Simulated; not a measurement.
# K3Sr: a trial structure relaxed

Where does K3Sr go from the start given, structure listed in a database for this formula (Fm-3m, No. 225)?

Computed with an electronic-structure code (DFT r2SCAN, scalar-relativistic, plane waves, PAW, unless a step's input says otherwise).

1 further run of the same task is left out (it didn't finish).

### Step 1. The structure to begin with

The structure is cubic, space group Fm-3m (No. 225). Conventional cell: a = 10.332 Å, b = 10.332 Å, c = 10.332 Å, α = 90.00°, β = 90.00°, γ = 90.00°. K (site symmetry -43m) is surrounded by 4 K at 4.47 Å and 4 Sr at 4.47 Å. K (site symmetry m-3m) is surrounded by 8 K at 4.47 Å. Around Sr (site symmetry m-3m) lie 8 K at 4.47 Å.

Coordinates:

```xyz
4
Lattice="0.0000 5.1659 5.1659 5.1659 0.0000 5.1659 5.1659 5.1659 0.0000" Properties=species:S:1:pos:R:3 pbc="T T T"
K     2.5829    2.5829    2.5829
K     7.7488    7.7488    7.7488
K     5.1659    5.1659    5.1659
Sr    0.0000    0.0000    0.0000
```

### Step 2. A first look at the start

Contents of input.yaml:

```yaml
crystal:
  lattice:
    - [0.0, 5.165856, 5.165856]
    - [5.165856, 0.0, 5.165856]
    - [5.165856, 5.165856, 0.0]
  atoms:
    - { symbol: K, position: [0.25, 0.25, 0.25] }
    - { symbol: K, position: [0.75, 0.75, 0.75] }
    - { symbol: K, position: [0.5, 0.5, 0.5] }
    - { symbol: Sr, position: [0.0, 0.0, 0.0] }
basis:
  ecutwfc: 500
kpoints:
  mp_grid: { grid: [4, 4, 4] }
hamiltonian:
  xc: r2scan
scf:
  occupations: { method: gaussian, width: 0.1 }
  lower_state_search: "off"
output:
  forces: true
  stress: true
  eigenvalues: true
```

Launch:

```
> dft run input.yaml --threads 1 --pin off --max-ram 2560MiB --backend cpu --events-out ev --progress --plain --runs-dir out
```

Log, shortened:

```text
Warning: RAYON_NUM_THREADS=1 ignored (pool sized by the plan → 1); use --threads N
[...]
Pseudopotentials: kind: paw
Pseudopotential: K, paw, valence charge 9, recommended cutoff 500 eV (meta_gga), K.paw
Pseudopotential: Sr, paw, valence charge 10, recommended cutoff 500 eV (meta_gga), Sr.paw
Functional definition: r2SCAN
[...]
Crystal: 4 atoms, lattice volume = 275.713 Å³
Basis set: ecut = 500 eV, 6879 PW (Γ), exchange–correlation on 216×216×216 points (64 copies of the dense FFT grid, shifted against one another)
Bands: 23, of which v1, the nominal top of the filled ones, is band 19 counted from 1 (18 counted from 0)
Symmetry: 48 space group operations
Space group: Fm-3m (ITA 225), of the structure as read, at distance tolerance 6.5e-5 Å
k-points: 8 of 64
[...]
SCF iter   1: F=-8182.111693 eV  HF=-8182.099861 eV  |F-HF|=1.18e-2  |Δ(HF+E_count)|=         —  Δρ=2.25e-3  dr2=1.29e-2  dr2_τ=1.32e-3  ethr=1.77e-3  ⟨swp⟩=8.6  Hψ=1149  notcnv=0
[...]
SCF iter   7: F=-8182.118050 eV  HF=-8182.118050 eV  |F-HF|=6.71e-9  |Δ(HF+E_count)|=   1.17e-7  Δρ=1.36e-6  dr2=7.47e-9  dr2_τ=9.39e-10  ethr=2.70e-10  ⟨swp⟩=10.6  Hψ=1001  notcnv=0
[...]
SCF converged after 7 iterations
Free energy (F): -8182.118050 eV
[...]
E sigma→0 (E₀):  -8182.105823 eV
Entropy (-TS):   -0.024453 eV (-6.113 meV/atom)
Fermi energy:    2.379024 eV
[...]
--- Forces (eV/Å), atoms counted from 1 ---
  atom   1  K     -0.00000000     0.00000000    -0.00000000
  atom   2  K     -0.00000000    -0.00000000    -0.00000000
  atom   3  K      0.00000000     0.00000000    -0.00000000
  atom   4  Sr    -0.00000000     0.00000000     0.00000000
[...]
--- Stress (GPa, compression-positive) ---
        0.145866       0.000000      -0.000000
       -0.000000       0.145866       0.000000
       -0.000000      -0.000000       0.145866
  P = ⅓ Tr σ = 0.1459 GPa (1.459 kbar)
--- Band table (eV; the first three rows and the last of 8) ---
  k-point 0: bands = ["-36.6490", "-30.9158", "-30.7852", "-30.7843", "-17.9582", "-17.9582", "-17.9582", "-13.6275", "-13.6275", "-13.6275", "-13.5060", "-13.5060", "-13.5060", "-13.4899", "-13.4899", "-13.4899", "-0.2985", "3.3565", "3.3565", "3.3565", "3.4870", "3.4870", "3.7232"]
[...]
```

It took 6.5 s on 1 thread of Intel Xeon 6975P-C (Granite Rapids), shared host; peak memory 1.1 GiB.

From the probe: pressure 0.1 GPa, largest force 0.00 eV/Å, gap on this mesh none (metal). The gap decides the next run's mesh: 8×8×8 points.

### Step 3. The relaxation

input.yaml: that of step 2 with these lines changed.

```diff
@@ -13,3 +13,3 @@
 kpoints:
-  mp_grid: { grid: [4, 4, 4] }
+  mp_grid: { grid: [8, 8, 8] }
 hamiltonian:
@@ -18,3 +18,2 @@
   occupations: { method: gaussian, width: 0.1 }
-  lower_state_search: "off"
 output:
@@ -23 +22,10 @@
   eigenvalues: true
+  write_density: true
+  write_potential: true
+  elf: true
+  volumetric_format: npy
+relax:
+  adjacent_minimum: "off"
+  f_tol: 0.01
+  max_steps: 80
+  cell: { stress_tol: 0.05 }
```

Launch:

```
> dft run input.yaml --threads 1 --pin off --max-ram 2560MiB --backend cpu --events-out ev --progress --plain --runs-dir out
```

Log:

```text
Warning: RAYON_NUM_THREADS=1 ignored (pool sized by the plan → 1); use --threads N
Engine: dft, x86_64-unknown-linux-gnu
[... 4 set-up lines as earlier in the session ...]
  parameter k0 = 0.174
  parameter k1 = 0.065
  parameter a1 = 4.9479
  exchange = r2scan_x(k0 = k0, k1 = k1, a1 = a1)
  correlation = r2scan_c
Crystal: 4 atoms, lattice volume = 275.713 Å³
Basis set: ecut = 500 eV, 6879 PW (Γ), exchange–correlation on 216×216×216 points (64 copies of the dense FFT grid, shifted against one another)
Bands: 23, of which v1, the nominal top of the filled ones, is band 19 counted from 1 (18 counted from 0)
[... 2 set-up lines as earlier in the session ...]
k-points: 29 of 512
Non-local potential: K, projectors of the file, l = 0: 3, l = 1: 2, l = 2: 2
Non-local potential: Sr, projectors of the file, l = 0: 3, l = 1: 2, l = 2: 2
PAW form: soft (Blöchl's): semilocal exchange-correlation on the pseudo side does not see the compensation charge
PAW frozen core: K, regenerated for the run's functional (the file was generated under x = pbe(κ = 0.804, μ = 0.2195149727645171), c = pbe(β = 0.06672455060314922))
PAW frozen core: Sr, regenerated for the run's functional (the file was generated under x = pbe(κ = 0.804, μ = 0.2195149727645171), c = pbe(β = 0.06672455060314922))
PAW one-centre angular grid: K, 302 points (default); XC on 160 Gauss nodes
PAW one-centre angular grid: Sr, 302 points (default); XC on 160 Gauss nodes
Initial density: superposition of atomic densities (neutral atoms: chi_scale 0, normalization atom), corrected by the library's trained network
Initial wavefunctions: pseudopotential atomic-orbital guess
Functional: x = r2scan, c = r2scan; τ floored in thin density (d = 2e-4 eV/Å³)
SCF iter   1: F=—  HF=-8182.067816 eV  |F-HF|=—  |Δ(HF+E_count)|=         —  Δρ=2.22e-3  dr2=1.13e-2  dr2_τ=1.31e-3  ethr=1.77e-3  ⟨swp⟩=8.6  Hψ=4049  notcnv=0
preconditioner: auto → Kerker (q_TF=auto, 1.952 Å⁻¹)  [metal: Δε(μ)=0.039 eV  Ē_g=1.958 eV  σ=0.100 eV  W_gap=0.22  n_scr=26 (ndim 8)  ℏωp=5.0 eV  f_vac=0.000  D(μ)=3.67/eV (n_scr^D=14)]
SCF iter   2: F=—  HF=-8182.083739 eV  |F-HF|=—  |Δ(HF+E_count)|=   1.59e-2  Δρ=1.26e-3  dr2=5.62e-3  dr2_τ=1.90e-4  ethr=3.05e-5  ⟨swp⟩=2.2  Hψ=1405  notcnv=0  defer=8
SCF iter   3: F=—  HF=-8182.086416 eV  |F-HF|=—  |Δ(HF+E_count)|=   2.68e-3  Δρ=3.13e-4  dr2=1.25e-3  dr2_τ=7.34e-6  ethr=1.52e-5  ⟨swp⟩=2.0  Hψ=1076  notcnv=0  defer=8
SCF iter   4: F=—  HF=-8182.086224 eV  |F-HF|=—  |Δ(HF+E_count)|=   1.92e-4  Δρ=1.01e-4  dr2=5.96e-5  dr2_τ=3.87e-6  ethr=3.39e-6  ⟨swp⟩=2.1  Hψ=1086  notcnv=0  defer=8
SCF iter   5: F=—  HF=-8182.086171 eV  |F-HF|=—  |Δ(HF+E_count)|=   5.28e-5  Δρ=3.38e-5  dr2=8.37e-6  dr2_τ=1.73e-7  ethr=1.61e-7  ⟨swp⟩=2.5  Hψ=1213  notcnv=0  defer=8
SCF iter   6: F=—  HF=-8182.086177 eV  |F-HF|=—  |Δ(HF+E_count)|=   6.15e-6  Δρ=9.19e-6  dr2=6.27e-7  dr2_τ=1.71e-8  ethr=2.26e-8  ⟨swp⟩=2.8  Hψ=1189  notcnv=0  defer=8
SCF iter   7: F=-8182.086176 eV  HF=-8182.086176 eV  |F-HF|=3.14e-8  |Δ(HF+E_count)|=   4.40e-7  Δρ=2.48e-6  dr2=2.77e-8  dr2_τ=1.99e-9  ethr=2.70e-10  ⟨swp⟩=16.2  Hψ=5971  notcnv=0
SCF 1 converged in 7 iterations: F = -8182.086176 eV  dr2 = 2.77e-8
relax step   1: F+E_penalty+E_count = -8182.08617642 eV  Δ(F+E_penalty+E_count) = +0.000e0 eV  max|allowed force component| = 1.156e-18 eV/Å  Δτ_max = 0.0000 Å  P = +0.140 GPa  Ω = 275.713 Å³  (7 SCF iters, dr2 threshold 1.00e-7 eV, accepted)
Crystal: 4 atoms, lattice volume = 277.035 Å³
Basis set: ecut = 500 eV, 6975 PW (Γ), exchange–correlation on 216×216×216 points (64 copies of the dense FFT grid, shifted against one another)
Initial density: handed on by an earlier stage of this run
Initial wavefunctions: those handed on with the density
iter 1 solved again at ethr=6.35e-8 eV; its pass at ethr=3.10e-3 eV (dr2=2.35e-5 eV) is discarded
SCF iter   1: F=—  HF=-8182.085901 eV  |F-HF|=—  |Δ(HF+E_count)|=         —  Δρ=5.13e-5  dr2=9.48e-6  dr2_τ=3.94e-4  ethr=6.35e-8  ⟨swp⟩=3.3  Hψ=4337  notcnv=0
preconditioner: auto → Kerker (q_TF=auto, 1.951 Å⁻¹)  [metal: Δε(μ)=0.035 eV  Ē_g=1.924 eV  σ=0.100 eV  W_gap=0.20  n_scr=26 (ndim 8)  ℏωp=5.0 eV  f_vac=0.000  D(μ)=3.78/eV (n_scr^D=14)]
SCF iter   2: F=—  HF=-8182.087164 eV  |F-HF|=—  |Δ(HF+E_count)|=   1.26e-3  Δρ=1.94e-5  dr2=9.48e-7  dr2_τ=5.53e-7  ethr=2.56e-8  ⟨swp⟩=2.8  Hψ=1262  notcnv=0
SCF iter   3: F=—  HF=-8182.087167 eV  |F-HF|=—  |Δ(HF+E_count)|=   2.25e-6  Δρ=1.36e-5  dr2=6.02e-7  dr2_τ=3.46e-8  ethr=2.56e-9  ⟨swp⟩=3.0  Hψ=1204  notcnv=0
SCF iter   4: F=—  HF=-8182.087167 eV  |F-HF|=—  |Δ(HF+E_count)|=   5.08e-7  Δρ=3.65e-6  dr2=1.58e-7  dr2_τ=1.59e-9  ethr=1.63e-9  ⟨swp⟩=2.0  Hψ=1085  notcnv=0
SCF iter   5: F=-8182.087167 eV  HF=-8182.087167 eV  |F-HF|=2.36e-8  |Δ(HF+E_count)|=   3.28e-8  Δρ=1.47e-6  dr2=2.94e-8  dr2_τ=1.11e-9  ethr=1.32e-10  ⟨swp⟩=11.6  Hψ=5044  notcnv=0
SCF 2 converged in 5 iterations: F = -8182.087167 eV  dr2 = 2.94e-8
relax step   2: F+E_penalty+E_count = -8182.08716715 eV  Δ(F+E_penalty+E_count) = -9.907e-4 eV  max|allowed force component| = 1.749e-17 eV/Å  Δτ_max = 0.0000 Å  P = +0.114 GPa  Ω = 277.035 Å³  energy of the carried Pulay correction = -5.486e-5 eV  (5 SCF iters, dr2 threshold 4.87e-8 eV, accepted)
Crystal: 4 atoms, lattice volume = 283.050 Å³
Basis set: ecut = 500 eV, 7239 PW (Γ), exchange–correlation on 216×216×216 points (64 copies of the dense FFT grid, shifted against one another)
iter 1 solved again at ethr=5.64e-7 eV; its pass at ethr=3.10e-3 eV (dr2=2.09e-4 eV) is discarded
SCF iter   1: F=—  HF=-8182.062511 eV  |F-HF|=—  |Δ(HF+E_count)|=         —  Δρ=2.45e-4  dr2=2.01e-4  dr2_τ=7.93e-3  ethr=5.64e-7  ⟨swp⟩=2.8  Hψ=4347  notcnv=0
preconditioner: auto → Kerker (q_TF=auto, 1.944 Å⁻¹)  [metal: Δε(μ)=0.039 eV  Ē_g=1.912 eV  σ=0.100 eV  W_gap=0.21  n_scr=26 (ndim 8)  ℏωp=4.9 eV  f_vac=0.000  D(μ)=3.82/eV (n_scr^D=14)]
SCF iter   2: F=—  HF=-8182.089105 eV  |F-HF|=—  |Δ(HF+E_count)|=   2.66e-2  Δρ=9.54e-5  dr2=2.56e-5  dr2_τ=1.42e-5  ethr=5.43e-7  ⟨swp⟩=2.8  Hψ=1381  notcnv=0
SCF iter   3: F=—  HF=-8182.089090 eV  |F-HF|=—  |Δ(HF+E_count)|=   1.59e-5  Δρ=6.63e-5  dr2=1.65e-5  dr2_τ=9.20e-7  ethr=6.92e-8  ⟨swp⟩=3.0  Hψ=1197  notcnv=0
SCF iter   4: F=—  HF=-8182.089099 eV  |F-HF|=—  |Δ(HF+E_count)|=   9.82e-6  Δρ=1.86e-5  dr2=4.65e-6  dr2_τ=4.12e-8  ethr=4.46e-8  ⟨swp⟩=2.1  Hψ=1096  notcnv=0
SCF iter   5: F=—  HF=-8182.089100 eV  |F-HF|=—  |Δ(HF+E_count)|=   4.92e-7  Δρ=7.10e-6  dr2=7.12e-7  dr2_τ=3.05e-8  ethr=1.26e-8  ⟨swp⟩=2.7  Hψ=1101  notcnv=0
SCF iter   6: F=—  HF=-8182.089100 eV  |F-HF|=—  |Δ(HF+E_count)|=   2.75e-7  Δρ=6.58e-6  dr2=1.39e-7  dr2_τ=1.92e-8  ethr=1.92e-9  ⟨swp⟩=2.1  Hψ=1096  notcnv=0
SCF iter   7: F=—  HF=-8182.089100 eV  |F-HF|=—  |Δ(HF+E_count)|=   3.25e-8  Δρ=4.31e-6  dr2=6.41e-8  dr2_τ=6.12e-9  ethr=8.77e-11  ⟨swp⟩=11.0  Hψ=4433  notcnv=0
SCF iter   8: F=-8182.089100 eV  HF=-8182.089100 eV  |F-HF|=1.10e-9  |Δ(HF+E_count)|=   9.70e-9  Δρ=2.22e-6  dr2=2.00e-8  dr2_τ=1.50e-9  ethr=8.77e-11  ⟨swp⟩=9.2  Hψ=4056  notcnv=0
SCF 3 converged in 8 iterations: F = -8182.089100 eV  dr2 = 2.00e-8
relax step   3: F+E_penalty+E_count = -8182.08909964 eV  Δ(F+E_penalty+E_count) = -1.932e-3 eV  max|allowed force component| = 1.807e-17 eV/Å  Δτ_max = 0.0000 Å  P = +0.004 GPa  Ω = 283.050 Å³  energy of the carried Pulay correction = -3.012e-4 eV  (8 SCF iters, dr2 threshold 3.24e-8 eV, accepted)
Initial wavefunctions: pseudopotential atomic-orbital guess (no wavefunctions were taken with the density)
iter 1 solved again at ethr=1.32e-7 eV; its pass at ethr=3.10e-3 eV (dr2=4.88e-5 eV) is discarded
SCF iter   1: F=—  HF=-8182.089464 eV  |F-HF|=—  |Δ(HF+E_count)|=         —  Δρ=2.39e-5  dr2=1.91e-7  dr2_τ=1.12e-6  ethr=1.32e-7  ⟨swp⟩=4.6  Hψ=6413  notcnv=0
preconditioner: auto → Kerker (q_TF=auto, 1.944 Å⁻¹)  [metal: Δε(μ)=0.040 eV  Ē_g=1.913 eV  σ=0.100 eV  W_gap=0.22  n_scr=26 (ndim 8)  ℏωp=4.9 eV  f_vac=0.000  D(μ)=3.82/eV (n_scr^D=14)]
SCF iter   2: F=—  HF=-8182.089408 eV  |F-HF|=—  |Δ(HF+E_count)|=   5.62e-5  Δρ=1.27e-5  dr2=5.10e-8  dr2_τ=6.70e-8  ethr=5.17e-10  ⟨swp⟩=2.7  Hψ=1240  notcnv=0
SCF iter   3: F=—  HF=-8182.089408 eV  |F-HF|=—  |Δ(HF+E_count)|=   2.95e-7  Δρ=1.00e-6  dr2=2.20e-9  dr2_τ=4.46e-10  ethr=1.38e-10  ⟨swp⟩=2.0  Hψ=1203  notcnv=0
SCF iter   4: F=—  HF=-8182.089408 eV  |F-HF|=—  |Δ(HF+E_count)|=   1.47e-9  Δρ=2.01e-7  dr2=3.70e-10  dr2_τ=2.90e-11  ethr=5.95e-12  ⟨swp⟩=2.0  Hψ=1206  notcnv=0
SCF iter   5: F=—  HF=-8182.089408 eV  |F-HF|=—  |Δ(HF+E_count)|=  1.78e-10  Δρ=1.11e-7  dr2=1.39e-10  dr2_τ=2.62e-12  ethr=1.00e-12  ⟨swp⟩=3.0  Hψ=1111  notcnv=0
SCF iter   6: F=-8182.089408 eV  HF=-8182.089408 eV  |F-HF|=1.82e-12  |Δ(HF+E_count)|=  3.73e-11  Δρ=3.81e-8  dr2=2.08e-11  dr2_τ=2.64e-13  ethr=1.00e-12  ⟨swp⟩=6.2  Hψ=3457  notcnv=0
SCF 4 converged in 6 iterations: F = -8182.089408 eV  dr2 = 2.08e-11
relax step   4: F+E_penalty+E_count = -8182.08940838 eV  Δ(F+E_penalty+E_count) = -3.087e-4 eV  max|allowed force component| = 1.489e-17 eV/Å  Δτ_max = 0.0000 Å  P = +0.004 GPa  Ω = 283.050 Å³  stress off target by 4.34e-3 GPa  SCF on the basis re-selected at this cell (its energy is not comparable with the rows above)  (6 SCF iters)
basis re-selected at this cell: Δ(F+E_penalty+E_count) = -3.087e-4 eV, ΔP = +0.000 GPa vs the last step (what re-selecting the basis moved, of the pressure what is left beyond the Pulay correction that the steps carried, after the strain that the cell walked since its last selection, with what the two solves' SCF thresholds leave and, on support functions, any second-order correction that the steps lacked; it is no measure of the basis error at this ecutwfc). This SCF's stress stands 4.34e-3 GPa from its target on what of the cell is left free (relax.cell.stress_tol is 5.00e-2 GPa) and its largest allowed force component is 1.49e-17 eV/Å (relax.f_tol is 1.00e-2 eV/Å): within both
SCF converged after 6 iterations
Free energy (F): -8182.089408 eV
Harris-Foulkes:  -8182.089408 eV  (|F-HF|=1.82e-12)
Internal energy: -8182.070310 eV  (E = F + TS)
E sigma→0 (E₀):  -8182.079859 eV
Entropy (-TS):   -0.019098 eV (-4.775 meV/atom)
Fermi energy:    2.329528 eV
--- Per-component energies (eV) ---
  E_band       = -607.725927
  E_kinetic    = 996.491782
  E_local      = -3073.784820  (includes V_loc(G=0)·N_el)
  E_nonlocal   = 240.948319
  E_hartree    = 1014.016319
  E_xc         = -556.814262
  E_vxc        = -724.852387  (∫ρ·V_xc dr)
  E_paw        = -5079.482281  (= ΣΔE_a)
  E_vpaw       = -117.359387  (= ΣTr[D̂ρ^β])
  E_aug_tail   = -0.000007  (compensation charges beyond the density's cutoff)
  E_vtau       = 42.797948  (kinetic-family band-sum trace: ∫τ·v_τ [+ j·A + Jᵃ·Aᵃ] dr)
  E_ewald      = -1722.710768
  E_core_change = -0.734592  (= ΣΔE_core)
  E_smearing   = -0.019098  (= −TS)
  E_closure    = -0.000000  (closes the sum)
  Σ components = -8182.089408   (vs F -8182.089408, Δ=0.00e0)
--- Forces (eV/Å), atoms counted from 1 ---
  atom   1  K      0.00000000     0.00000000     0.00000000
  atom   2  K     -0.00000000    -0.00000000    -0.00000000
  atom   3  K      0.00000000    -0.00000000     0.00000000
  atom   4  Sr     0.00000000    -0.00000000    -0.00000000
  max |Σ_I F_I| component: 9.25e-18 eV/Å
--- Stress (GPa, compression-positive) ---
        0.004344       0.000000       0.000000
        0.000000       0.004344       0.000000
        0.000000       0.000000       0.004344
  P = ⅓ Tr σ = 0.0043 GPa (0.043 kbar)
--- Band table (eV; the first three rows and the last of 29) ---
  k-point 0: bands = ["-36.7823", "-31.0431", "-30.9414", "-30.9405", "-18.0905", "-18.0905", "-18.0905", "-13.7538", "-13.7538", "-13.7538", "-13.6593", "-13.6593", "-13.6593", "-13.6442", "-13.6442", "-13.6442", "-0.3824", "3.2375", "3.2375", "3.2375", "3.3868", "3.3868", "3.5889"]
  k-point 1: bands = ["-36.7823", "-31.0431", "-30.9413", "-30.9405", "-18.0906", "-18.0906", "-18.0906", "-13.7541", "-13.7541", "-13.7539", "-13.6587", "-13.6587", "-13.6580", "-13.6457", "-13.6446", "-13.6446", "-0.3032", "2.8971", "3.2079", "3.2079", "3.3696", "3.3696", "3.5431"]
  k-point 2: bands = ["-36.7823", "-31.0431", "-30.9412", "-30.9406", "-18.0906", "-18.0906", "-18.0906", "-13.7548", "-13.7548", "-13.7540", "-13.6569", "-13.6569", "-13.6549", "-13.6490", "-13.6457", "-13.6457", "-0.0706", "2.2303", "3.1550", "3.1550", "3.3425", "3.3425", "3.4670"]
  k-point 28: bands = ["-36.7823", "-31.0430", "-30.9410", "-30.9410", "-18.0907", "-18.0906", "-18.0906", "-13.7585", "-13.7543", "-13.7543", "-13.6611", "-13.6532", "-13.6497", "-13.6497", "-13.6464", "-13.6464", "1.1160", "1.7595", "1.7595", "1.8244", "3.6393", "3.7103", "3.7103"]
--- Relaxed structure (3 steps of the walk, 3 accepted, 1 SCFs on fresh bases) ---
  F+E_penalty+E_count = -8182.08940838 eV   max|allowed force component| = 1.489e-17 eV/Å   (the final SCF, on the basis selected at the relaxed cell)
  cell:  # Å, volume = 283.0505 Å³
    - [2.0461103319596358e-33, 5.21128275614053, 5.21128275614053]
    - [5.21128275614053, -5.7322935370075375e-34, 5.21128275614053]
    - [5.21128275614053, 5.21128275614053, 6.1940616274887035e-34]
  atoms:
    - { symbol: K, position: [0.25, 0.25, 0.25] }
    - { symbol: K, position: [0.75, 0.75, 0.75] }
    - { symbol: K, position: [0.5, 0.5, 0.5] }
    - { symbol: Sr, position: [1.0757385340139827e-34, -1.1907881876968863e-34, -2.1407973533401018e-35] }
```

Run time: 53 s. Hardware: 1 thread of Intel Xeon 6975P-C (Granite Rapids), shared host; peak memory 1.3 GiB.

Relaxation path:

```
step  energy from step 1 (eV/cell)  largest force component (eV/Å)  pressure (GPa)  volume (Å³)
   1                        0.0000                          0.0000            0.14       275.71
   2                       -0.0010                          0.0000            0.11       277.04
   3                       -0.0029                          0.0000            0.00       283.05
   4                       -0.0032                          0.0000            0.00       283.05
```

Step 1 is the start. Step 4 repeats the geometry before it on a plane-wave basis chosen anew for that cell, so its energy need not be comparable with the rows above.

Lengths and angles in the start's conventional setting:

|  | before | after | change |
| --- | --- | --- | --- |
| a (Å) | 10.332 | 10.423 | +0.9 % |
| b (Å) | 10.332 | 10.423 | +0.9 % |
| c (Å) | 10.332 | 10.423 | +0.9 % |
| volume (Å³/atom) | 68.93 | 70.76 | +2.7 % |
| shortest distance (Å) | 4.474 | 4.513 | +0.9 % |
| space group (0.01 Å) | Fm-3m | Fm-3m | same |

Forces and stress were held to the start's 48 operations: a distortion of lower symmetry was not tested.

Axes a, b and c in the maps are those of this run's conventional cell (a, b, c = 10.423, 10.423, 10.423 Å).

Density in a lattice plane of the grid's cell (edges 10.42 and 10.42 Å, at 0.000 of the third edge), which holds K and Sr.

Ten even steps from '0' (0.02 e/Å³) to '9' (4.07 e/Å³):
```
641000000014741000000014
100000000000000000000000
000000000000000000000000
000000000000000000000000
000000000000000000000000
000000000000000000000000
000000000000000000000000
000000000000100000000000
741000000014641000000014
982000000026262000000028
741000000014641000000014
000000000000100000000000
000000000000000000000000
000000000000000000000000
000000000000000000000000
000000000000000000000000
000000000000000000000000
100000000000000000000000
641000000014741000000014
262000000028982000000026
```
Columns run along the first of these edges and rows up along the second, over one cell in 24 and 20 even steps from the bottom left corner. Atoms in the plane (fractional): K at (0.00, 0.50), K at (0.50, 1.00), Sr at (0.00, 0.00), Sr at (0.50, 0.50).

ELF in the same plane.

Values, 12 rows by 12 columns:
```
0.83 0.33 0.26 0.59 0.09 0.35 0.82 0.35 0.09 0.59 0.26 0.33
0.10 0.26 0.58 0.52 0.42 0.09 0.03 0.09 0.42 0.52 0.58 0.26
0.58 0.59 0.52 0.44 0.52 0.59 0.58 0.59 0.52 0.44 0.52 0.59
0.03 0.09 0.42 0.52 0.58 0.26 0.10 0.26 0.58 0.52 0.42 0.09
0.82 0.35 0.09 0.59 0.26 0.33 0.83 0.33 0.26 0.59 0.09 0.35
0.51 0.82 0.03 0.58 0.10 0.83 0.00 0.83 0.10 0.58 0.03 0.82
0.82 0.35 0.09 0.59 0.26 0.33 0.83 0.33 0.26 0.59 0.09 0.35
0.03 0.09 0.42 0.52 0.58 0.26 0.10 0.26 0.58 0.52 0.42 0.09
0.58 0.59 0.52 0.44 0.52 0.59 0.58 0.59 0.52 0.44 0.52 0.59
0.10 0.26 0.58 0.52 0.42 0.09 0.03 0.09 0.42 0.52 0.58 0.26
0.83 0.33 0.26 0.59 0.09 0.35 0.82 0.35 0.09 0.59 0.26 0.33
0.00 0.83 0.10 0.58 0.03 0.82 0.51 0.82 0.03 0.58 0.10 0.83
```
Columns run along the first of these edges and rows up along the second, over one cell in 12 and 12 even steps from the bottom left corner. Atoms in the plane (fractional): K at (0.00, 0.50), K at (0.50, 1.00), Sr at (0.00, 0.00), Sr at (0.50, 0.50).

Both are smooth fields of the valence electrons: close to the nuclei they are not physical.

Maxima of ELF outside the ion cores: 0.61 between the atoms, 2.6 Å from Sr.

### Step 4. Results

Formation energies count from the elements, computed with the same settings in runs not shown here.

| quantity | value |
| --- | --- |
| cell (conventional) | a = 10.423 Å, b = 10.423 Å, c = 10.423 Å, α = 90.00°, β = 90.00°, γ = 90.00° |
| space group | Fm-3m (No. 225) |
| volume | 70.76 Å³/atom |
| gap on the mesh | none (metal) |
| formation energy from the elements | +0.118 eV/atom |

**Reading.** The space group stayed Fm-3m, and from the first guess the volume went from 68.93 to 70.76 Å³/atom. The formation energy of +0.12 eV/atom is positive, so the elements lie lower than this structure; another structure of the compound can lie lower.
